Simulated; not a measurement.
# BMo8N4: the cost of one run

Computed with an electronic-structure code (DFT PBE, scalar-relativistic, plane waves, PAW, unless a step's input says otherwise).

## Step 1: Starting point

The structure is orthorhombic, space group Pmm2 (No. 25). The conventional cell has a = 4.200 Å, b = 4.200 Å, c = 28.508 Å, α = 90.00°, β = 90.00°, γ = 90.00°. Mo (site symmetry mm2) has 3 N at 2.06 to 2.10 Å as nearest neighbours. N (site symmetry mm2) is surrounded by 5 Mo at 2.06 to 2.10 Å. Mo (site symmetry mm2) has 2 N at 2.10 Å as nearest neighbours. N (site symmetry mm2) has 6 Mo at 2.06 to 2.10 Å as nearest neighbours. Only part of the 13 independent sites is listed.

Structure file:

```cif
data_structure
_symmetry_space_group_name_H-M 'Pmm2'
_symmetry_Int_Tables_number 25
_cell_length_a 4.2000
_cell_length_b 4.2000
_cell_length_c 28.5080
_cell_angle_alpha 90.000
_cell_angle_beta 90.000
_cell_angle_gamma 90.000
_cell_volume 502.88
loop_
_atom_site_label
_atom_site_type_symbol
_atom_site_symmetry_multiplicity
_atom_site_Wyckoff_symbol
_atom_site_fract_x
_atom_site_fract_y
_atom_site_fract_z
_atom_site_occupancy
Mo1 Mo 1 d 0.50000 0.50000 0.35078 1
N1 N 1 c 0.50000 0.00000 0.35302 1
Mo2 Mo 1 a 0.00000 0.00000 0.35527 1
Mo3 Mo 1 b 0.00000 0.50000 0.42093 1
N2 N 1 d 0.50000 0.50000 0.42318 1
Mo4 Mo 1 c 0.50000 0.00000 0.42542 1
Mo5 Mo 1 a 0.00000 0.00000 0.49109 1
N3 N 1 b 0.00000 0.50000 0.49334 1
Mo6 Mo 1 d 0.50000 0.50000 0.49558 1
Mo7 Mo 1 c 0.50000 0.00000 0.56125 1
N4 N 1 a 0.00000 0.00000 0.56349 1
Mo8 Mo 1 b 0.00000 0.50000 0.56574 1
B1 B 1 b 0.00000 0.50000 0.64922 1
```

Slab cut from the bulk at the bulk's listed lattice constants, lower half held.

## Step 2: Relaxing the atoms

Input file input.yaml:

```yaml
crystal:
  lattice:
    - [4.2, 0.0, 0.0]
    - [0.0, 4.2, 0.0]
    - [0.0, 0.0, 28.5080000038]
  atoms:
    - { symbol: Mo, position: [0.5, 0.5, 0.3507787287], spin: 1.0 }
    - { symbol: "N", position: [0.5, 0.0, 0.3530237127] }
    - { symbol: Mo, position: [0.0, 0.0, 0.3552686966], spin: 1.0 }
    - { symbol: Mo, position: [0.0, 0.5, 0.4209344773], spin: 1.0 }
    - { symbol: "N", position: [0.5, 0.5, 0.4231794612] }
    - { symbol: Mo, position: [0.5, 0.0, 0.4254244452], spin: 1.0 }
    - { symbol: Mo, position: [0.0, 0.0, 0.4910902174], spin: 1.0 }
    - { symbol: "N", position: [0.0, 0.5, 0.4933352013] }
    - { symbol: Mo, position: [0.5, 0.5, 0.4955801853], spin: 1.0 }
    - { symbol: Mo, position: [0.5, 0.0, 0.5612459659], spin: 1.0 }
    - { symbol: "N", position: [0.0, 0.0, 0.5634909499] }
    - { symbol: Mo, position: [0.0, 0.5, 0.5657359338], spin: 1.0 }
    - { symbol: B, position: [0.0, 0.5, 0.6492212713], spin: 1.0 }
basis:
  ecutwfc: 420.0
  fft_grid_basis: typed
kpoints:
  mp_grid: { grid: [6, 6, 1] }
hamiltonian:
  xc: pbe
scf:
  occupations: { method: gaussian, width: 0.05 }
output:
  forces: true
  eigenvalues: true
  populations: true
efield:
  axis: 3
  dipole_correction: true
  ramp_width: 0.04
magnetization:
  spin_polarized: true
relax:
  adjacent_minimum: "off"
  f_tol: 0.04
  max_steps: 40
  constraints: [{ sites: [0, 1, 2, 3, 4, 5] }]
```

Run with:

```
dft run input.yaml --threads 4 --pin off --max-ram 8847MiB --backend cpu --events-out ev --progress --plain --runs-dir out
```

Q: Estimate wall time and peak memory on 4 threads of Intel Xeon 6975P-C (Granite Rapids), shared host.

About 2.2 min, with a peak of 1.9 GiB.
